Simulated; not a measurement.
# GaH₄+ (singlet): one geometry, many settings at distance H3–H5 = 0.765 Å

What do other methods and options give for GaH₄+ (singlet) at this geometry, and how long do they take?

The runs use an electronic-structure code, Gaussian basis; the settings change from run to run.

45 further runs of the same task are left out: 24 for a known fault of the program, 16 that didn't finish, 5 set aside as unsound or not needed.

## 1. The system

The geometry derives from a PBE0/def2-TZVP stationary point (not a proven minimum). One bond is set to the value named and the two fragments are kept rigid. No spin-orbit coupling is included. The filled d shell of Ga may be among the frozen orbitals whatever the setting's name suggests; the logs give the count.

5 atoms, charge 1, spin multiplicity 1.

Atoms are counted from 1 here; the program's logs count them from 0.

Bond lengths: Ga1–H2 1.527 Å, Ga1–H4 1.527 Å, H3–H5 0.765 Å. Angles: H2–Ga1–H4 169.3°.

## 2. HF/cc-pVDZ

Contents of in.yaml:

```yaml
crystal:
  periodic: [false, false, false]
  atoms:
    - {symbol: Ga, position_ang: [0.000000, 0.000000, -0.055194]}
    - {symbol: H, position_ang: [0.000000, 1.520673, -0.197915]}
    - {symbol: H, position_ang: [0.000000, 0.382522, 2.106890]}
    - {symbol: H, position_ang: [0.000000, -1.520673, -0.197915]}
    - {symbol: H, position_ang: [0.000000, -0.382522, 2.106890]}
basis:
  gaussian: {orbitals: cc-pVDZ}
total_charge: 1
magnetization: {spin_polarized: false}
hamiltonian: {xc: hf}
scf: {lower_state_search: light}
output: {orbitals: {seedname: orbitals}}
```

Command:

```sh
$ dft run in.yaml --threads 1 --pin off --events-out ev --progress --plain --max-ram 2393MiB
```

The program printed:

```text
Functional definition: HF
  name "HF"
  cite "Fock, Z. Phys. 61, 126 (1930) doi:10.1007/BF01340294"
  parent pbe
  exchange = exact_x
  correlation = 0
492 factors; integrals over basis functions are off by at most 1.5e-3 eV
mean field evaluation 1: about -52387.5050 eV, gradient 8.2e0 eV
mean field evaluation 2: about -52387.5070 eV, gradient 8.2e0 eV
mean field evaluation 4: about -52387.9130 eV, gradient 2.1e-1 eV
mean field evaluation 8: about -52387.9127 eV, gradient 1.1e-5 eV
mean field -52387.91268048 eV, -1925.2202812052 hartree, gradient 1.1e-5 eV, S^2 0.000000; 0 other end points of the search recorded, 0 dependent functions left out
reference -52387.91268048 eV, -1925.2202812052 hartree; 17, 17 occupied and 30, 30 virtual orbitals, 492 factors
Total energy: -52387.91268048 eV, -1925.2202812052 hartree
```

Wall time 0.36 s (1 thread of Arm Neoverse V1, shared host).

## 3. MP2 on UHF/cc-pVDZ

in.yaml: that of step 2 with these lines changed.

```diff
@@ -11,5 +11,4 @@
 total_charge: 1
-magnetization: {spin_polarized: false}
-hamiltonian: {xc: hf}
-scf: {lower_state_search: light}
-output: {orbitals: {seedname: orbitals}}
+magnetization: {spin_polarized: true, initial_magnetization: 0}
+correlation: {method: mp2, electrons: outside_noble_gas}
+output: {forces: true}
```

Launched as before.

The program printed, shortened:

```text
Functional definition: HF
  name "HF"
  cite "Fock, Z. Phys. 61, 126 (1930) doi:10.1007/BF01340294"
  parent pbe
[...]
492 factors; integrals over basis functions are off by at most 1.5e-3 eV
[...]
mean field -52387.91268048 eV, -1925.2202812052 hartree, gradient 5.9e-6 eV, S^2 0.000000; 0 other end points of the search recorded, 0 dependent functions left out
14 core orbitals not correlated: weight in the atoms' cores, before any rotation towards them, 0.997 or more for the frozen orbitals, at most 0.001 for the correlated occupied ones
reference -52387.91268048 eV, -1925.2202812052 hartree; 3, 3 occupied and 30, 30 virtual orbitals, 492 factors
second order -2.12442285 eV of doubles, -0.00000000 eV of singles
[...]
Total energy: -52390.03710333 eV, -1925.2983523048 hartree
Atom 0 at     0.000000     0.000000    -0.055194 Å, force    -0.000000    -0.000000    -0.056941 eV/Å
Atom 1 at     0.000000     1.520673    -0.197915 Å, force     0.000000     0.101992    -0.039031 eV/Å
Atom 2 at     0.000000     0.382522     2.106890 Å, force    -0.000000     0.037185     0.067501 eV/Å
Atom 3 at     0.000000    -1.520673    -0.197915 Å, force    -0.000000    -0.101992    -0.039031 eV/Å
Atom 4 at     0.000000    -0.382522     2.106890 Å, force     0.000000    -0.037185     0.067501 eV/Å
Dipole moment:    -0.000000     0.000000     0.211771 e Å
```

Run time: 0.91 s. Hardware: 1 thread of Arm Neoverse V1, shared host.

From the report: ⟨S²⟩ of the determinant 0.000 (pure singlet: 0.00).

## 4. HF/cc-pVDZ

in.yaml: that of step 3 with these lines changed.

```diff
@@ -11,4 +11,4 @@
 total_charge: 1
-magnetization: {spin_polarized: true, initial_magnetization: 0}
-correlation: {method: mp2, electrons: outside_noble_gas}
-output: {forces: true}
+magnetization: {spin_polarized: false}
+hamiltonian: {xc: hf}
+output: {forces: true, orbitals: {seedname: orbitals}}
```

Launched as before.

The program printed, shortened:

```text
Functional definition: HF
  name "HF"
  cite "Fock, Z. Phys. 61, 126 (1930) doi:10.1007/BF01340294"
  parent pbe
[...]
492 factors; integrals over basis functions are off by at most 1.5e-3 eV
[...]
mean field -52387.91268048 eV, -1925.2202812052 hartree, gradient 1.1e-5 eV, S^2 0.000000; 0 other end points of the search recorded, 0 dependent functions left out
[...]
reference -52387.91268048 eV, -1925.2202812052 hartree; 17, 17 occupied and 30, 30 virtual orbitals, 492 factors
Total energy: -52387.91268048 eV, -1925.2202812052 hartree
Atom 0 at     0.000000     0.000000    -0.055194 Å, force    -0.000000     0.000000    -0.146864 eV/Å
Atom 1 at     0.000000     1.520673    -0.197915 Å, force    -0.000000    -0.023435    -0.039744 eV/Å
Atom 2 at     0.000000     0.382522     2.106890 Å, force     0.000000    -0.277870     0.113176 eV/Å
Atom 3 at     0.000000    -1.520673    -0.197915 Å, force    -0.000000     0.023435    -0.039744 eV/Å
Atom 4 at     0.000000    -0.382522     2.106890 Å, force    -0.000000     0.277870     0.113176 eV/Å
Dipole moment:    -0.000000     0.000000     0.211473 e Å
```

Run time: 0.57 s. Hardware: 1 thread of Arm Neoverse V1, shared host.

## 5. MRCISD+Q(2,2)/cc-pVDZ

in.yaml: that of step 4 with these lines changed.

```diff
@@ -11,4 +11,3 @@
 total_charge: 1
-magnetization: {spin_polarized: false}
-hamiltonian: {xc: hf}
-output: {forces: true, orbitals: {seedname: orbitals}}
+correlation: {method: fic_mrcisd_q, electrons: outside_noble_gas, active_space: {window: {electrons: 2, orbitals: 2}}}
+scf: {lower_state_search: off}
```

Same command.

The program printed, shortened:

```text
Functional definition: HF
  name "HF"
  cite "Fock, Z. Phys. 61, 126 (1930) doi:10.1007/BF01340294"
  parent pbe
[...]
492 factors; integrals over basis functions are off by at most 1.5e-3 eV
[...]
mean field -52387.91268048 eV, -1925.2202812052 hartree, gradient 7.9e-6 eV, S^2 0.000000; 0 other end points of the search recorded, 0 dependent functions left out
reference -52387.91268048 eV, -1925.2202812052 hartree; 17, 17 occupied and 30, 30 virtual orbitals, 492 factors
state -52388.33030499 eV, -1925.2356286227 hartree
contracted CI cycle   1: correlation 0.00000000 eV, 0.0000000000 hartree, residual 1.18e1 eV
contracted CI cycle   2: correlation -2.24598955 eV, -0.0825385937 hartree, residual 2.08e0 eV
contracted CI cycle   3: correlation -2.31705494 eV, -0.0851501984 hartree, residual 5.45e-1 eV
contracted CI cycle   4: correlation -2.32322141 eV, -0.0853768121 hartree, residual 2.27e-1 eV
contracted CI cycle   5: correlation -2.32420398 eV, -0.0854129208 hartree, residual 7.95e-2 eV
contracted CI cycle   6: correlation -2.32433542 eV, -0.0854177513 hartree, residual 3.17e-2 eV
contracted CI cycle   7: correlation -2.32435349 eV, -0.0854184154 hartree, residual 9.80e-3 eV
contracted CI cycle   8: correlation -2.32435537 eV, -0.0854184842 hartree, residual 3.17e-3 eV
contracted CI cycle   9: correlation -2.32435555 eV, -0.0854184911 hartree, residual 1.04e-3 eV
state -52388.33030499 eV, -1925.2356286227 hartree; corrected -52390.77128134 eV, -1925.3253328490 hartree
Total energy: -52390.77128134 eV, -1925.3253328490 hartree
Checks for a lower state left out: stability, starts, cluster_reference, orbital_swaps, neighbouring_geometries, increment
```

It took 1.2 s on 1 thread of Arm Neoverse V1, shared host.

From the report: 4 determinants; active occupations 1.97, 0.03.

## 6. MRCISD+Q(2,2)/def2-mTZVP

in.yaml: that of step 5 with these lines changed.

```diff
@@ -9,5 +9,5 @@
 basis:
-  gaussian: {orbitals: cc-pVDZ}
+  gaussian: {orbitals: def2-mTZVP}
 total_charge: 1
 correlation: {method: fic_mrcisd_q, electrons: outside_noble_gas, active_space: {window: {electrons: 2, orbitals: 2}}}
-scf: {lower_state_search: off}
+scf: {lower_state_search: full}
```

Same command.

The program printed, shortened:

```text
Functional definition: HF
  name "HF"
  cite "Fock, Z. Phys. 61, 126 (1930) doi:10.1007/BF01340294"
  parent pbe
[...]
477 factors; integrals over basis functions are off by at most 1.5e-3 eV
[...]
mean field -52388.58699679 eV, -1925.2450618724 hartree, gradient 6.7e-7 eV, S^2 0.000000; 0 other end points of the search recorded, 0 dependent functions left out
reference -52388.58699679 eV, -1925.2450618724 hartree; 17, 17 occupied and 31, 31 virtual orbitals, 477 factors
state -52389.11505700 eV, -1925.2644677273 hartree
contracted CI cycle   1: correlation 0.00000000 eV, 0.0000000000 hartree, residual 9.26e0 eV
contracted CI cycle   2: correlation -1.59812630 eV, -0.0587300583 hartree, residual 2.01e0 eV
contracted CI cycle   3: correlation -1.66687367 eV, -0.0612564775 hartree, residual 5.29e-1 eV
contracted CI cycle   4: correlation -1.67257560 eV, -0.0614660195 hartree, residual 1.91e-1 eV
[...]
contracted CI cycle   4: correlation -1.77559045 eV, -0.0652517454 hartree, residual 2.79e-1 eV
contracted CI cycle   5: correlation -1.77687335 eV, -0.0652988913 hartree, residual 1.03e-1 eV
contracted CI cycle   6: correlation -1.77704020 eV, -0.0653050227 hartree, residual 3.71e-2 eV
contracted CI cycle   7: correlation -1.77706214 eV, -0.0653058293 hartree, residual 1.12e-2 eV
contracted CI cycle   8: correlation -1.77706446 eV, -0.0653059143 hartree, residual 4.35e-3 eV
contracted CI cycle   9: correlation -1.77706472 eV, -0.0653059239 hartree, residual 1.46e-3 eV
contracted CI cycle  10: correlation -1.77706475 eV, -0.0653059250 hartree, residual 4.57e-4 eV
state -52389.01217302 eV, -1925.2606868105 hartree; corrected -52390.86881714 eV, -1925.3289172234 hartree
state -52389.01217302 eV, -1925.2606868105 hartree; corrected -52390.86881714 eV, -1925.3289172234 hartree
WARN: the results are in doubt because another end's mean lies 0.103 eV lower, and its corrected mean 0.003 eV higher
Total energy: -52390.86881714 eV, -1925.3289172234 hartree
In doubt: another end's mean lies 0.103 eV lower, and its corrected mean 0.003 eV higher
```

It took 2.8 s on 1 thread of Arm Neoverse V1, shared host.

From the report: 4 determinants; active occupations 1.97, 0.03. The program marks this result as in doubt; its last lines say why.

## 7. NEVPT4(SD)(4,3)/cc-pVDZ

in.yaml: that of step 6 with these lines changed.

```diff
@@ -9,5 +9,4 @@
 basis:
-  gaussian: {orbitals: def2-mTZVP}
+  gaussian: {orbitals: cc-pVDZ}
 total_charge: 1
-correlation: {method: fic_mrcisd_q, electrons: outside_noble_gas, active_space: {window: {electrons: 2, orbitals: 2}}}
-scf: {lower_state_search: full}
+correlation: {method: fic_nevpt4_sd, electrons: outside_noble_gas, active_space: {window: {electrons: 4, orbitals: 3}}}
```

Same command.

The program printed, shortened:

```text
Functional definition: HF
  name "HF"
  cite "Fock, Z. Phys. 61, 126 (1930) doi:10.1007/BF01340294"
  parent pbe
[...]
492 factors; integrals over basis functions are off by at most 1.5e-3 eV
[...]
mean field -52387.91268048 eV, -1925.2202812052 hartree, gradient 7.9e-6 eV, S^2 0.000000; 0 other end points of the search recorded, 0 dependent functions left out
reference -52387.91268048 eV, -1925.2202812052 hartree; 17, 17 occupied and 30, 30 virtual orbitals, 492 factors
state -52388.39715407 eV, -1925.2380852812 hartree
state -52388.39715407 eV, -1925.2380852812 hartree; corrected -52390.64127699 eV, -1925.3205552771 hartree
state -52388.33745207 eV, -1925.2358912729 hartree
state -52388.33745207 eV, -1925.2358912729 hartree; corrected -52390.63342416 eV, -1925.3202666911 hartree
state -52388.39715407 eV, -1925.2380852812 hartree; corrected -52390.64127699 eV, -1925.3205552771 hartree
[...]
WARN: 1 active orbitals are nearly empty or full. The corrections depend on them more than the energy does, and are more stable in an active space without them
Total energy: -52390.64127699 eV, -1925.3205552771 hartree
```

Run time: 3.7 s. Hardware: 1 thread of Arm Neoverse V1, shared host.

From the report: 5 determinants; active occupations 2.00, 1.98, 0.02. The report marks this result as in doubt.

## 8. HF/6-31G*

in.yaml: that of step 7 with these lines changed.

```diff
@@ -9,4 +9,6 @@
 basis:
-  gaussian: {orbitals: cc-pVDZ}
+  gaussian: {orbitals: "6-31G*"}
 total_charge: 1
-correlation: {method: fic_nevpt4_sd, electrons: outside_noble_gas, active_space: {window: {electrons: 4, orbitals: 3}}}
+magnetization: {spin_polarized: true, initial_magnetization: 0}
+hamiltonian: {xc: hf}
+output: {forces: true, orbitals: {seedname: orbitals}}
```

Launched as before.

The program printed, shortened:

```text
Functional definition: HF
  name "HF"
  cite "Fock, Z. Phys. 61, 126 (1930) doi:10.1007/BF01340294"
  parent pbe
[...]
439 factors; integrals over basis functions are off by at most 1.1e-3 eV
[...]
mean field -52380.84313250 eV, -1924.9604801086 hartree, gradient 1.9e-5 eV, S^2 0.000000; 0 other end points of the search recorded, 0 dependent functions left out
[...]
reference -52380.84313250 eV, -1924.9604801086 hartree; 17, 17 occupied and 26, 26 virtual orbitals, 439 factors
Total energy: -52380.84313250 eV, -1924.9604801086 hartree
Atom 0 at     0.000000     0.000000    -0.055194 Å, force    -0.000000     0.000000    -0.238128 eV/Å
Atom 1 at     0.000000     1.520673    -0.197915 Å, force    -0.000000     0.092080    -0.035887 eV/Å
Atom 2 at     0.000000     0.382522     2.106890 Å, force     0.000000    -0.879906     0.154952 eV/Å
Atom 3 at     0.000000    -1.520673    -0.197915 Å, force     0.000000    -0.092080    -0.035887 eV/Å
Atom 4 at     0.000000    -0.382522     2.106890 Å, force    -0.000000     0.879906     0.154952 eV/Å
Dipole moment:     0.000000     0.000000     0.191737 e Å
```

Run time: 0.63 s. Hardware: 1 thread of Arm Neoverse V1, shared host.

From the report: ⟨S²⟩ of the determinant 0.000 (pure singlet: 0.00).

## 9. MRCISD+Q(4,5)/def2-mTZVP

in.yaml: that of step 8 with these lines changed.

```diff
@@ -9,6 +9,4 @@
 basis:
-  gaussian: {orbitals: "6-31G*"}
+  gaussian: {orbitals: def2-mTZVP, fitting: {mean_field: def2-universal-jkfit}}
 total_charge: 1
-magnetization: {spin_polarized: true, initial_magnetization: 0}
-hamiltonian: {xc: hf}
-output: {forces: true, orbitals: {seedname: orbitals}}
+correlation: {method: fic_mrcisd_q, electrons: outside_noble_gas, active_space: {window: {electrons: 4, orbitals: 5}, states: [{multiplicity: 1, weights: [1, 0.5]}], root: 1}}
```

Same command.

The program printed, shortened:

```text
Functional definition: HF
  name "HF"
  cite "Fock, Z. Phys. 61, 126 (1930) doi:10.1007/BF01340294"
  parent pbe
[...]
338 factors; integrals over basis functions are off by at most 5.8e-1 eV
[...]
mean field -52388.58565891 eV, -1925.2450127061 hartree, gradient 2.8e-7 eV, S^2 0.000000; 0 other end points of the search recorded, 0 dependent functions left out
reference -52388.58565891 eV, -1925.2450127061 hartree; 17, 17 occupied and 31, 31 virtual orbitals, 338 factors
state -52389.47447367 eV, -1925.2776760460 hartree
state -52383.12837055 eV, -1925.0444610579 hartree
contracted CI cycle   1: correlation 0.00000000 eV, 0.0000000000 hartree, residual 8.69e0 eV
contracted CI cycle   2: correlation -1.28272184 eV, -0.0471391580 hartree, residual 1.90e0 eV
contracted CI cycle   3: correlation -1.33677430 eV, -0.0491255496 hartree, residual 4.07e-1 eV
[...]
state -52389.47447367 eV, -1925.2776760460 hartree; corrected -52390.85592283 eV, -1925.3284433664 hartree
contracted CI cycle   1: correlation 0.00000000 eV, 0.0000000000 hartree, residual 8.38e0 eV
contracted CI cycle   2: correlation -1.27539537 eV, -0.0468699154 hartree, residual 1.74e0 eV
contracted CI cycle   3: correlation -1.32294184 eV, -0.0486172161 hartree, residual 3.48e-1 eV
contracted CI cycle   4: correlation -1.32509524 eV, -0.0486963518 hartree, residual 9.40e-2 eV
contracted CI cycle   5: correlation -1.32523143 eV, -0.0487013567 hartree, residual 2.23e-2 eV
contracted CI cycle   6: correlation -1.32523924 eV, -0.0487016439 hartree, residual 6.79e-3 eV
contracted CI cycle   7: correlation -1.32523993 eV, -0.0487016692 hartree, residual 2.02e-3 eV
contracted CI cycle   8: correlation -1.32524000 eV, -0.0487016716 hartree, residual 5.99e-4 eV
state -52383.12837055 eV, -1925.0444610579 hartree; corrected -52384.49827557 eV, -1925.0948041391 hartree
Total energy: -52384.49827557 eV, -1925.0948041391 hartree
```

Run time: 1.6 s. Hardware: 1 thread of Arm Neoverse V1, shared host.

From the report: 28 determinants; active occupations (of the averaged states) 1.95, 1.64, 0.34, 0.06, 0.02.

## 10. CCSD on RHF/cc-pVDZ

Contents of in.yaml:

```yaml
crystal:
  periodic: [false, false, false]
  atoms:
    - {symbol: Ga, position_ang: [0.000000, 0.000000, -0.055194]}
    - {symbol: H, position_ang: [0.000000, 1.520673, -0.197915]}
    - {symbol: H, position_ang: [0.000000, 0.382522, 2.106890]}
    - {symbol: H, position_ang: [0.000000, -1.520673, -0.197915]}
    - {symbol: H, position_ang: [0.000000, -0.382522, 2.106890]}
basis:
  gaussian: {orbitals: cc-pVDZ}
total_charge: 1
magnetization: {spin_polarized: false}
hamiltonian: {pseudopotentials: {relativity: none}}
correlation: {method: ccsd, electrons: valence}
```

The command is unchanged.

The program printed, shortened:

```text
Functional definition: HF
  name "HF"
  cite "Fock, Z. Phys. 61, 126 (1930) doi:10.1007/BF01340294"
  parent pbe
[...]
492 factors; integrals over basis functions are off by at most 1.5e-3 eV
[...]
mean field -52387.91268048 eV, -1925.2202812052 hartree, gradient 7.9e-6 eV, S^2 0.000000; 0 other end points of the search recorded, 0 dependent functions left out
9 core orbitals not correlated: weight in the atoms' cores, before any rotation towards them, 1.000 or more for the frozen orbitals, at most 0.000 for the correlated occupied ones
reference -52387.91268048 eV, -1925.2202812052 hartree; 8, 8 occupied and 30, 30 virtual orbitals, 492 factors
second order -2.63008097 eV of doubles, -0.00000000 eV of singles
cycle   1  -3.09613274 eV  change   -4.7e-1 eV  update   5.5e-2
[...]
cycle   8  -3.32046722 eV  change   -1.0e-5 eV  update   6.6e-6
Total energy: -52391.23314770 eV, -1925.3423061248 hartree
```

Run time: 0.6 s. Hardware: 1 thread of Arm Neoverse V1, shared host.

From the report: correlation -3.3205 eV; T1 0.007; largest double amplitude 0.08.

## 11. The runs in one table

Where basis and cores are those of an earlier FCI/cc-pVDZ run (-52390.7410 eV), and the state is the same kind, the miss against it is given. † marks a result that the program doubts.

```tsv
level	correlated	functions	energy (eV)	from FCI (meV)	time
HF/cc-pVDZ		47	-52387.9127	2828.4	0.36 s
MP2 on UHF/cc-pVDZ	outside noble gas	47	-52390.0371	703.9	0.91 s
HF/cc-pVDZ		47	-52387.9127	2828.4	0.57 s
MRCISD+Q(2,2)/cc-pVDZ	outside noble gas	47	-52390.7713	-30.2	1.2 s
MRCISD+Q(2,2)/def2-mTZVP †	outside noble gas	48	-52390.8688		2.8 s
NEVPT4(SD)(4,3)/cc-pVDZ †	outside noble gas	47	-52390.6413	99.8	3.7 s
HF/6-31G*		43	-52380.8431		0.63 s
MRCISD+Q(4,5)/def2-mTZVP (excited root 1 of an average)	outside noble gas	48	-52384.4983		1.6 s
CCSD on RHF/cc-pVDZ	valence	47	-52391.2331		0.6 s
```

## 12. Outcome

```
quantity                             value
    runs                                 9
quickest                HF/cc-pVDZ, 0.36 s
 slowest  NEVPT4(SD)(4,3)/cc-pVDZ †, 3.7 s
```

Total energies in different bases, with other cores or another treatment of relativity can't be set against each other. NEVPT4(SD)(4,3)/cc-pVDZ † took 10 times as long as HF/cc-pVDZ; the jobs differ in more than the method. Among the correlated runs with a miss given, it spans -30 to +704 meV. Hartree-Fock, CASSCF and CASCI lack dynamic correlation by design.
